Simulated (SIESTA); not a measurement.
Bi2Te3 (Tellurobismuthite): equation of state with PBE

Bi2Te3 (Tellurobismuthite):

```
CELL_PARAMETERS angstrom
2.19300 1.26613 10.16567
-2.19300 1.26613 10.16567
0.00000 -2.53226 10.16567
ATOMIC_POSITIONS crystal
Bi 0.60000 0.60000 0.60000
Bi 0.40000 0.40000 0.40000
Te 0.79050 0.79050 0.79050
Te 0.20950 0.20950 0.20950
Te 0.00000 0.00000 0.00000
```

| Item | Value |
| --- | --- |
| Program | SIESTA 5.4.2 |
| Task | equation of state |
| Functional | PBE |
| Potentials or basis | PseudoDojo 0.4 standard (PBE files) |
| Basis | SZ (energy shift 0.003 Ry) |
| Grid cutoff | 500 Ry |
| Energy shift | 0.003 Ry |
| k mesh | 7 × 7 × 7 |
| Occupations | fermi-dirac, width 0.05 eV |
| Spin | no spin polarisation |

```yaml
Equilibrium_volume: "37.93 Å³/atom (rough: see the caveat)"
Bulk_modulus_at_fixed_shape_and_positions: 46 GPa (rough)
```

Energy against volume, from the lowest point:
| volume (Å³/atom) | energy (meV/atom) |
| --- | --- |
| 31.839 | 175.68 |
| 32.517 | 129.37 |
| 33.194 | 90.81 |
| 33.871 | 59.27 |
| 34.549 | 33.97 |
| 35.226 | 14.43 |
| 35.904 | 0.00 |

It took 8.5 min on 1 thread of AMD EPYC 9R45 96-Core Processor (Zen 5) (shared host), peak memory 1.2 GiB.

Caveat: the basis has no polarisation orbitals; the minimum lies near or beyond the end of the volumes run; the cell was scaled at fixed shape and fractional positions, which overstates the stiffness of a crystal with free parameters, most of all of layers and chains; the basis of atomic orbitals isn't converged, which shifts pressures, moduli and gaps.
